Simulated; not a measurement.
# WC (Qusongite) (101): surface energy and levels

The task, for WC (Qusongite): compute energy, relaxation and work function or band edges of the (101) face.

Method: DFT PBE, scalar-relativistic, plane waves, PAW.

### 1 The structure to begin with

The structure is hexagonal, space group P-6m2 (No. 187). The conventional cell has a = 2.922 Å, b = 2.922 Å, c = 2.847 Å, α = 90.00°, β = 90.00°, γ = 120.00°. Around W (site symmetry -6m2) lie 6 C at 2.21 Å. C (site symmetry -6m2) has 6 W at 2.21 Å as nearest neighbours.

Coordinates:

```
W C
1.0
     2.92168    0.00000    0.00000
    -1.46084    2.53025    0.00000
     0.00000    0.00000    2.84705
W C
1 1
Direct
  0.00000 0.00000 0.00000
  0.66667 0.33333 0.50000
```

This cell was relaxed beforehand with the same method: volume 10.52 Å³/atom, gap on the mesh none (metal).

### 2 The bulk in the cell of the plane

input.yaml reads:

```yaml
crystal:
  lattice:
    - [2.9216789205, 0.0, 0.0]
    - [-1.4608394603, 3.8089190255, 0.0]
    - [0.0, -2.1280862898, 1.8912845107]
  atoms:
    - { symbol: W, position: [0.0, 0.0, 0.0] }
    - { symbol: C, position: [0.3333333333, 0.6666666667, 0.1666666667] }
basis:
  ecutwfc: 420
kpoints:
  mp_grid: { grid: [13, 9, 18] }
hamiltonian:
  xc: pbe
scf:
  occupations: { method: gaussian, width: 0.1 }
output:
  forces: true
  stress: true
  eigenvalues: true
```

Launch:

```
$ dft run input.yaml --threads 1 --pin off --max-ram 2560MiB --backend cpu --events-out ev --progress --plain --runs-dir out
```

Output, cut to the lines that bear on the results:

```text
Warning: crystal.symmetry: narrowed to the stabiliser of the k-point mesh — unitary ops 12 → 2; excluded 10 operations that carry a point of the 13×9×18 mesh (shift [0, 0, 0]) off the mesh (the run samples exactly the mesh kpoints.mp_grid names, as under crystal.symmetry.detect: false, [...]
Warning: RAYON_NUM_THREADS=1 ignored (pool sized by the plan → 1); use --threads N
[...]
Pseudopotentials: kind: paw
Pseudopotential: W, paw, valence charge 14, recommended cutoff 420 eV (normal), W.paw
Pseudopotential: C, paw, valence charge 4, recommended cutoff 420 eV (normal), C.paw
Functional definition: PBE
[...]
Crystal: 2 atoms, lattice volume = 21.047 Å³
Basis set: ecut = 420 eV, 405 PW (Γ), exchange–correlation on 40×60×40 points (8 copies of the dense FFT grid, shifted against one another)
[...]
SCF iter   6: F=-10636.059293 eV  HF=-10636.059293 eV  |F-HF|=1.45e-9  |Δ(HF+E_count)|=   2.27e-8  Δρ=4.01e-6  dr2=2.62e-9  ethr=3.69e-10  ⟨swp⟩=2.1  Hψ=27607  notcnv=0
[...]
SCF converged after 6 iterations
Free energy (F): -10636.059293 eV
[...]
E sigma→0 (E₀):  -10636.058348 eV
Entropy (-TS):   -0.001890 eV (-0.945 meV/atom)
Fermi energy:    20.250267 eV
[...]
--- Forces (eV/Å), atoms counted from 1 ---
  atom   1  W      0.00004226     0.00162296     0.00182617
  atom   2  C     -0.00004252    -0.00162143    -0.00182444
[...]
--- Stress (GPa, compression-positive) ---
        0.110961      -0.086159      -0.096947
       -0.086159      -0.012268       0.104364
       -0.096947       0.104364       0.012412
  P = ⅓ Tr σ = 0.0370 GPa (0.370 kbar)
--- Band table (eV; the first three rows and the last of 590) ---
  k-point 0: bands = ["-53.7082", "-17.7217", "-17.6296", "-17.6287", "5.9172", "16.0225", "16.9621", "16.9624", "20.3514", "23.4241", "23.4248", "25.7951", "25.7952"]
[...]
```


The bulk reference has the slab's in-plane cell, mesh and smearing. Its energy with the smearing taken to zero: -5318.0292 eV/atom.

### 3 Cutting the (101) slab

Planes are indexed in the bulk's conventional cell (P-6m2 (No. 187)), a = 2.922 Å, b = 2.922 Å, c = 2.847 Å, α = 90.00°, β = 90.00°, γ = 120.00°.

The slab is a (101) slab, 11.7 Å thick as cut, with 15 Å of vacuum; its outer planes are C (top) and W (bottom).


```
plane  atoms per cell  height over the lowest (Å)
    1              WC                        0.00
    2              WC                        1.89
    3              WC                        3.78
    4              WC                        5.67
    5              WC                        7.57
    6              WC                        9.46
    7              WC                       11.35
```

### 4 The slab as cut, atoms at the bulk's places

The cell repeats along c, and a dipole correction in the vacuum removes the field between the copies.

input.yaml reads:

```yaml
crystal:
  lattice:
    - [2.9216789205, 0.0, 0.0]
    - [-1.4608394603, 3.8089190255, 0.0]
    - [0.0, 0.0, 26.6629211492]
  atoms:
    - { symbol: W, position: [0.7206443251, 0.4412886503, 0.2812895091] }
    - { symbol: C, position: [0.0074183793, 0.0148367586, 0.2931116978] }
    - { symbol: W, position: [0.4412886503, 0.8825773005, 0.3522226413] }
    - { symbol: C, position: [0.7280627045, 0.4561254089, 0.36404483] }
    - { symbol: W, position: [0.1619329754, 0.3238659508, 0.4231557735] }
    - { symbol: C, position: [0.4487070296, 0.8974140592, 0.4349779622] }
    - { symbol: W, position: [0.8825773005, 0.7651546011, 0.4940889057] }
    - { symbol: C, position: [0.1693513547, 0.3387027095, 0.5059110943] }
    - { symbol: W, position: [0.6032216257, 0.2064432513, 0.5650220378] }
    - { symbol: C, position: [0.8899956799, 0.7799913597, 0.5768442265] }
    - { symbol: W, position: [0.3238659508, 0.6477319016, 0.63595517] }
    - { symbol: C, position: [0.610640005, 0.22128001, 0.6477773587] }
    - { symbol: W, position: [0.0445102759, 0.0890205519, 0.7068883022] }
    - { symbol: C, position: [0.3312843301, 0.6625686603, 0.7187104909] }
basis:
  ecutwfc: 420
kpoints:
  mp_grid: { grid: [13, 9, 1] }
hamiltonian:
  xc: pbe
scf:
  occupations: { method: gaussian, width: 0.1 }
output:
  forces: true
  stress: true
  eigenvalues: true
  write_density: true
  write_potential: true
  elf: true
  volumetric_format: npy
efield:
  axis: 3
  dipole_correction: true
```

Launch:

```
$ dft run input.yaml --threads 1 --pin off --max-ram 2560MiB --backend cpu --events-out ev --progress --plain --runs-dir out
```

Output:

```text
Warning: crystal.symmetry: narrowed to the stabiliser of the k-point mesh — unitary ops 2 → 1; excluded 1 operation that carries a point of the 13×9×1 mesh (shift [0, 0, 0]) off the mesh (the run samples exactly the mesh kpoints.mp_grid names, as under crystal.symmetry.detect: false, and its converged state has the mesh's symmetry, not the crystal's; ε∞, the Born charges and the force constants of a linear response (`dielectric:` by the response, `phonons.method: dfpt`) are averaged over those of the crystal's operations that the state keeps within a tolerance, where `mesh_tensors`, `unaveraged_element` or `gamma_mean_max_change_ev_ang2` stands beside them; a row that `dielectric.field_direction` solves alone is averaged likewise, with nothing beside; a Γ-centred mesh of equal divisions is mapped onto itself by every operation and keeps the whole group, as does a half-shifted one under kpoints.further_shifts: images)
Warning: RAYON_NUM_THREADS=1 ignored (pool sized by the plan → 1); use --threads N
Engine: dft, x86_64-unknown-linux-gnu
[... 4 set-up lines as earlier in the session ...]
  parameter kappa = 0.804
  parameter beta = 0.06672455060314922
  exchange = pbe_x(kappa = kappa, mu = beta*pi^2/3)
  correlation = pbe_c(beta = beta)
Crystal: 14 atoms, lattice volume = 296.717 Å³
Basis set: ecut = 420 eV, 5777 PW (Γ), exchange–correlation on 40×60×360 points (8 copies of the dense FFT grid, shifted against one another)
Bands: 77, of which v1, the nominal top of the filled ones, is band 63 counted from 1 (62 counted from 0)
Symmetry: 1 space group operations
k-points: 59 of 117 (time reversal used)
Non-local potential: W, projectors of the file, l = 0: 3, l = 1: 2, l = 2: 2, l = 3: 1
Non-local potential: C, projectors of the file, l = 0: 2, l = 1: 2, l = 2: 1
PAW form: soft (Blöchl's): semilocal exchange-correlation on the pseudo side does not see the compensation charge
PAW one-centre angular grid: W, 590 points (default); XC on 64 Gauss nodes
PAW one-centre angular grid: C, 110 points (default); XC on 64 Gauss nodes
Initial density: superposition of atomic densities (neutral atoms: chi_scale 0, normalization atom), corrected by the library's trained network
Initial wavefunctions: pseudopotential atomic-orbital guess
Functional: x = pbe(κ = 0.804, μ = 0.2195149727645171), c = pbe(β = 0.06672455060314922)
SCF iter   1: F=—  HF=-74446.909620 eV  |F-HF|=—  |Δ(HF+E_count)|=         —  Δρ=6.63e-3  dr2=9.57e-1  ethr=1.77e-3  p=-0.048 e·Å  D=-2.95e-2 V/Å  ΔV_dip=0.79 eV  dr2_dipole=6.21e-1  V_vac-E_F(+/−)=4.92/4.13 eV  ⟨swp⟩=7.7  Hψ=22153  notcnv=0  defer=30
efield: sawtooth ramp at fractional position 0.9500 (placed from the atoms, in the widest stretch of the axis that holds none; the zero of the levels goes with the place), width 0.1000; the density the first Hamiltonian is built on has a dipole p = -0.048 e·Å; the dipole correction subtracts the counter field D = -2.95e-2 V/Å, which shifts the + side's vacuum level by +0.79 eV against the − side's; the planar-averaged density in the ramp window peaks in size at 5.3e-5 e/Å³
preconditioner: auto → LDOS  [metal: Δε(μ)=0.016 eV  Ē_g=7.592 eV  σ=0.100 eV  W_gap=0.09  n_scr=70 (ndim 8)  ℏωp=18.0 eV  f_vac=0.441  D(μ)=3.51/eV (n_scr^D=12)  β→1.0]
SCF iter   2: F=—  HF=-74446.915080 eV  |F-HF|=—  |Δ(HF+E_count)|=   5.46e-3  Δρ=2.56e-3  dr2=1.33e-1  ethr=7.60e-4  p=-0.025 e·Å  D=-1.54e-2 V/Å  ΔV_dip=0.41 eV  dr2_dipole=2.10e-3  V_vac-E_F(+/−)=4.54/4.13 eV  ⟨swp⟩=2.0  Hψ=5808  notcnv=0  defer=392
SCF iter   3: F=—  HF=-74446.909363 eV  |F-HF|=—  |Δ(HF+E_count)|=   5.72e-3  Δρ=1.06e-3  dr2=1.60e-2  ethr=1.05e-4  p=-0.033 e·Å  D=-2.01e-2 V/Å  ΔV_dip=0.54 eV  dr2_dipole=2.15e-4  V_vac-E_F(+/−)=4.70/4.16 eV  ⟨swp⟩=2.0  Hψ=5886  notcnv=0  defer=392
SCF iter   4: F=—  HF=-74446.908011 eV  |F-HF|=—  |Δ(HF+E_count)|=   1.35e-3  Δρ=3.69e-4  dr2=1.54e-3  ethr=1.27e-5  p=-0.032 e·Å  D=-1.92e-2 V/Å  ΔV_dip=0.51 eV  dr2_dipole=2.57e-4  V_vac-E_F(+/−)=4.68/4.16 eV  ⟨swp⟩=2.4  Hψ=6072  notcnv=0  defer=392
SCF iter   5: F=—  HF=-74446.907899 eV  |F-HF|=—  |Δ(HF+E_count)|=   1.11e-4  Δρ=1.08e-4  dr2=6.02e-5  ethr=1.22e-6  p=-0.031 e·Å  D=-1.90e-2 V/Å  ΔV_dip=0.51 eV  dr2_dipole=3.08e-5  V_vac-E_F(+/−)=4.67/4.17 eV  ⟨swp⟩=2.8  Hψ=6114  notcnv=0  defer=392
SCF iter   6: F=—  HF=-74446.907983 eV  |F-HF|=—  |Δ(HF+E_count)|=   8.36e-5  Δρ=4.49e-5  dr2=1.14e-5  ethr=4.78e-8  p=-0.031 e·Å  D=-1.89e-2 V/Å  ΔV_dip=0.50 eV  dr2_dipole=2.06e-7  V_vac-E_F(+/−)=4.67/4.17 eV  ⟨swp⟩=2.8  Hψ=9219  notcnv=0  defer=147
SCF iter   7: F=—  HF=-74446.907985 eV  |F-HF|=—  |Δ(HF+E_count)|=   1.79e-6  Δρ=1.96e-5  dr2=1.25e-6  ethr=9.04e-9  p=-0.031 e·Å  D=-1.88e-2 V/Å  ΔV_dip=0.50 eV  dr2_dipole=3.54e-8  V_vac-E_F(+/−)=4.67/4.17 eV  ⟨swp⟩=2.7  Hψ=7036  notcnv=0  defer=147
SCF iter   8: F=—  HF=-74446.907986 eV  |F-HF|=—  |Δ(HF+E_count)|=   9.37e-7  Δρ=7.75e-6  dr2=2.47e-7  ethr=9.89e-10  p=-0.031 e·Å  D=-1.88e-2 V/Å  ΔV_dip=0.50 eV  dr2_dipole=2.74e-8  V_vac-E_F(+/−)=4.67/4.17 eV  ⟨swp⟩=2.7  Hψ=7437  notcnv=0  defer=147
SCF iter   9: F=-74446.907986 eV  HF=-74446.907986 eV  |F-HF|=1.69e-8  |Δ(HF+E_count)|=   2.02e-7  Δρ=2.73e-6  dr2=3.14e-8  ethr=7.94e-11  p=-0.031 e·Å  D=-1.88e-2 V/Å  ΔV_dip=0.50 eV  dr2_dipole=2.21e-10  V_vac-E_F(+/−)=4.67/4.17 eV  ⟨swp⟩=23.3  Hψ=44759  notcnv=0
SCF 1 converged in 9 iterations: F = -74446.907986 eV  dr2 = 3.14e-8
WARN: The output density's exchange-correlation potential varies sharply where the density is thin. Do not read a vacuum level from v_tot or v_xc, or from such a field of the output density. On a cell that repeats whose density bears no net charge and no dipole along the vacuum's axis use v_es (v_loc + v_h of the components); under efield.dipole_correction with no amplitude use v_es + v_field, which holds any external_charges[].barrier, or the levels of the report's work_function block, which leave it out; under a non-zero efield.amplitude the vacuum is tilted and has no level; on a cell that repeats and bears such a dipole with no correction it is tilted too, and efield.dipole_correction with no amplitude gives each side of its ramp a level where efield: is served; in a cell that repeats whose density bears a net charge (total_charge, or a fill off its count) it is curved and has none; of a slab under crystal.periodic whose density bears no net charge use v_es, which has a level on each side, short of where the two are joined; of another it falls or rises all the way out and has none; of a slab beside external_charges read slab_vacuum_level instead, which it has where they leave it neutral. The grid or the basis barely resolves most such structure, and the values can differ between equally converged runs; as a rule a tighter scf.convergence.dr2_threshold does not remove it. Where the density itself ripples (under the LDA too) a higher basis.ecutwfc lessens it. The files hold the spikes' plane waves up to the density's cutoff. Files: v_tot_of_output_density and the like, and their columns of v_z.tsv (output.write_potential); v_xc_of_output_density and the like, and their columns of v_comp_z.tsv (output.write_potential_components). Measured: with its Gaussian average of σ = 0.25 Å subtracted twice, the exchange-correlation potential is over 0.1 eV at 39 of the grid points where the equally averaged density (valence and model cores) is under 1e-3 e/Å³, and 0.171 eV at the most among them, at an averaged density of 7.8e-8 e/Å³. The input density's (outcome.potential() and, of a run that writes arrays, v_tot and v_xc) is over 0.1 eV, so measured, at 41 points of its own thin density, 0.126 eV at the most. See output.write_potential in the manual, Limitations
SCF converged after 9 iterations
Free energy (F): -74446.907986 eV
Harris-Foulkes:  -74446.907986 eV  (|F-HF|=1.69e-8)
Internal energy: -74446.890401 eV  (E = F + TS)
E sigma→0 (E₀):  -74446.899194 eV
Entropy (-TS):   -0.017585 eV (-1.256 meV/atom)
Fermi energy:    7.935382 eV
Dipole field:    D = -0.018749 V/Å  (p = -0.030743 e·Å, saw-weighted, corrected)
Work function:   Φ+ = 4.6704 eV   Φ− = 4.1704 eV
Levels:          The Fermi level and band energies are counted from a zero that moves with the ramp; work functions are not
--- Per-component energies (eV) ---
  E_band       = -1997.132976
  E_kinetic    = 3764.804431
  E_local      = -151422.888717  (includes V_loc(G=0)·N_el)
  E_nonlocal   = 181.607469
  E_hartree    = 74241.179892
  E_xc         = -2203.850764
  E_vxc        = -2087.034392  (∫ρ·V_xc dr)
  E_paw        = -60626.845957  (= ΣΔE_a)
  E_vpaw       = -915.794063  (= ΣTr[D̂ρ^β])
  E_aug_tail   = -0.000347  (compensation charges beyond the density's cutoff)
  E_efield     = 0.000288  (sawtooth field / dipole correction)
  E_vefield    = -0.206267  (∫n·V_field dr)
  E_ewald      = 61619.103303
  E_smearing   = -0.017585  (= −TS)
  E_closure    = -0.000000  (closes the sum)
  Σ components = -74446.907986   (vs F -74446.907986, Δ=0.00e0)
--- Forces (eV/Å), atoms counted from 1 ---
  atom   1  W      0.00310897    -0.23286540     1.77981479
  atom   2  C     -0.00560258     0.07449727    -0.34149892
  atom   3  W      0.00231349     0.26215339    -0.48728038
  atom   4  C      0.00114877    -0.04949547    -0.83700959
  atom   5  W     -0.00076059    -0.00119752    -0.05623151
  atom   6  C     -0.00007414    -0.01917949    -0.04177220
  atom   7  W      0.00077392     0.02480433    -0.00133136
  atom   8  C     -0.00124098    -0.03729661    -0.02015559
  atom   9  W      0.00034875    -0.21998029    -0.04545561
  atom  10  C     -0.00058335     0.21082004    -0.07975780
  atom  11  W     -0.00849985     0.36224387     0.93520276
  atom  12  C      0.00612211    -0.50831187     0.10791771
  atom  13  W     -0.00002536    -1.08078601    -0.23270279
  atom  14  C      0.00296946     1.21457798    -0.67967830
  max |Σ_I F_I| component: 6.12e-5 eV/Å
--- Stress (GPa, compression-positive) ---
       -2.417958      -0.000123       0.005804
       -0.000123      -7.657839       0.324441
        0.005804       0.324441      -2.716930
  P = ⅓ Tr σ = -4.2642 GPa (-42.642 kbar)
--- Band table (eV; the first three rows and the last of 59) ---
  k-point 0: bands = ["-66.3132", "-66.1690", "-66.1179", "-66.0880", "-66.0635", "-66.0454", "-65.9908", "-30.8359", "-30.6908", "-30.6826", "-30.6316", "-30.6089", "-30.5306", "-30.4957", "-30.3943", "-30.3587", "-30.2638", "-30.2254", "-30.1874", "-30.1558", "-30.1448", "-30.1314", "-30.1288", "-30.1285", "-30.0767", "-30.0475", "-30.0424", "-30.0081", "-6.2944", "-5.6937", "-4.7746", "-3.8406", "-3.3347", "-3.1785", "-2.7891", "1.4054", "1.4870", "1.9315", "2.5803", "3.3400", "3.6016", "3.7325", "3.7907", "3.8971", "3.9719", "3.9896", "4.1893", "4.3082", "4.4613", "4.6324", "4.6776", "4.8925", "4.9865", "5.0775", "5.4093", "5.8701", "6.3333", "6.3541", "6.4638", "7.0853", "7.2816", "7.7850", "8.2292", "8.7906", "9.1215", "9.2744", "9.3719", "9.7117", "9.9995", "10.0530", "10.7829", "11.0606", "11.0760", "11.1893", "11.3935", "11.7873", "11.8933"]
  k-point 1: bands = ["-66.3129", "-66.1682", "-66.1162", "-66.0879", "-66.0634", "-66.0467", "-65.9922", "-30.8415", "-30.7101", "-30.6986", "-30.6370", "-30.6159", "-30.5480", "-30.4844", "-30.4078", "-30.3411", "-30.2641", "-30.2123", "-30.1938", "-30.1548", "-30.1510", "-30.1340", "-30.1262", "-30.1197", "-30.0763", "-30.0405", "-30.0339", "-30.0012", "-6.1452", "-5.5558", "-4.6524", "-3.7373", "-3.2753", "-3.1145", "-2.6929", "1.2115", "1.4190", "1.7315", "2.2438", "2.9064", "3.4134", "3.8450", "3.8649", "3.9846", "4.1172", "4.2069", "4.2982", "4.3753", "4.5899", "4.7218", "4.7737", "4.9741", "5.0006", "5.1759", "5.5527", "5.7620", "6.2979", "6.4781", "6.6270", "7.0413", "7.3388", "7.6342", "8.0056", "8.6439", "8.7184", "9.2931", "9.3345", "9.5294", "9.9798", "10.0714", "10.6186", "10.6950", "11.0237", "11.4522", "11.5616", "11.8174", "11.9248"]
  k-point 2: bands = ["-66.3122", "-66.1662", "-66.1115", "-66.0875", "-66.0633", "-66.0502", "-65.9960", "-30.8570", "-30.7554", "-30.7256", "-30.6718", "-30.6200", "-30.5734", "-30.4801", "-30.4156", "-30.3257", "-30.2528", "-30.2078", "-30.1960", "-30.1745", "-30.1414", "-30.1347", "-30.1225", "-30.0947", "-30.0745", "-30.0263", "-30.0142", "-29.9858", "-5.7175", "-5.1609", "-4.3068", "-3.4630", "-3.1753", "-2.9664", "-2.4430", "0.9403", "1.0310", "1.3835", "1.6801", "2.2854", "2.9979", "3.8199", "3.9543", "4.0437", "4.1681", "4.3488", "4.5553", "4.6089", "4.8945", "5.0329", "5.0569", "5.2067", "5.2098", "5.4649", "5.5677", "5.9335", "6.1893", "6.4829", "6.8213", "6.9688", "7.1017", "7.4548", "7.6876", "8.2558", "8.3035", "8.8328", "8.9420", "9.5583", "9.6694", "10.1195", "10.4684", "10.6760", "10.8466", "11.5884", "11.6171", "11.6504", "11.7682"]
  k-point 58: bands = ["-66.2864", "-66.1373", "-66.0773", "-66.0607", "-66.0376", "-66.0281", "-65.9751", "-30.8161", "-30.7674", "-30.7322", "-30.7121", "-30.6798", "-30.6642", "-30.6313", "-30.6188", "-30.5948", "-30.5574", "-30.5016", "-30.4351", "-30.3290", "-30.2916", "-30.2704", "-30.2331", "-30.2078", "-30.1953", "-30.1579", "-30.1224", "-30.0457", "-3.4104", "-3.3197", "-3.2192", "-3.1788", "-3.0235", "-2.5986", "-1.7924", "0.9549", "1.1938", "1.2895", "1.5106", "1.6840", "1.9288", "2.2923", "2.5998", "2.9303", "3.6628", "3.7438", "3.8719", "4.2327", "4.3210", "4.5452", "4.6643", "4.8159", "5.0921", "5.4591", "5.8640", "6.1918", "6.5522", "6.6134", "6.9282", "6.9744", "7.2759", "7.5861", "8.0393", "8.9773", "9.3797", "9.6893", "9.7759", "10.2037", "11.0290", "11.3271", "11.7286", "11.8254", "12.0003", "12.0458", "12.2315", "12.4140", "12.6045"]
```

Wall time 3.6 min (1 thread of Intel Xeon at 2.70GHz, shared host); peak memory 1.1 GiB.

From the log: work function 4.67 eV (top face), 4.17 eV (bottom face); dipole along +c -0.031 e·Å per cell.

Axes a, b and c in the maps are those of this run's conventional cell (a, b, c = 7.618, 2.922, 26.663 Å).

Density in a lattice plane of the grid's cell (edges 7.62 and 26.66 Å, at 0.000 of the third edge), which holds W and C.

Ten even steps from ' ' (0.00 e/Å³) to '@' (5.34 e/Å³):
```
            
            
            
            
            
@@..::      
    @@..::  
    ..  ....
      ::**..
::--      @@
  ==..::    
  **  ..    
    ::@@::..
--      ++..
        ..  
            
            
            
            
            
```
Columns run along the first of these edges and rows up along the second, over one cell in 6 and 20 even steps from the bottom left corner. Atoms in the plane (fractional): W at (0.72, 0.28), C at (0.01, 0.29), W at (0.44, 0.35), C at (0.73, 0.36), W at (0.16, 0.42), C at (0.45, 0.43), W at (0.88, 0.49), C at (0.17, 0.51), W at (0.60, 0.57), C at (0.89, 0.58), W at (0.32, 0.64), C at (0.61, 0.65), W at (0.04, 0.71), C at (0.33, 0.72).

ELF in the same plane.

Ten even steps from '0' (0.00) to '9' (0.79):
```
000000
000000
000000
001000
149611
747321
226865
563329
550489
415427
377852
385662
505898
146283
855141
033000
000000
000000
000000
000000
```
Columns run along the first of these edges and rows up along the second, over one cell in 6 and 20 even steps from the bottom left corner. Atoms in the plane (fractional): W at (0.72, 0.28), C at (0.01, 0.29), W at (0.44, 0.35), C at (0.73, 0.36), W at (0.16, 0.42), C at (0.45, 0.43), W at (0.88, 0.49), C at (0.17, 0.51), W at (0.60, 0.57), C at (0.89, 0.58), W at (0.32, 0.64), C at (0.61, 0.65), W at (0.04, 0.71), C at (0.33, 0.72).

Both are smooth fields of the valence electrons: close to the nuclei they are not physical.

Maxima of ELF outside the ion cores: 0.88 on the C–W line, 0.8 Å from C; 0.83 in the shell around C, 0.7 Å from C; 0.83 beside C, off the lines to its neighbours, 0.8 Å from C.

[end of part 1 of 4]
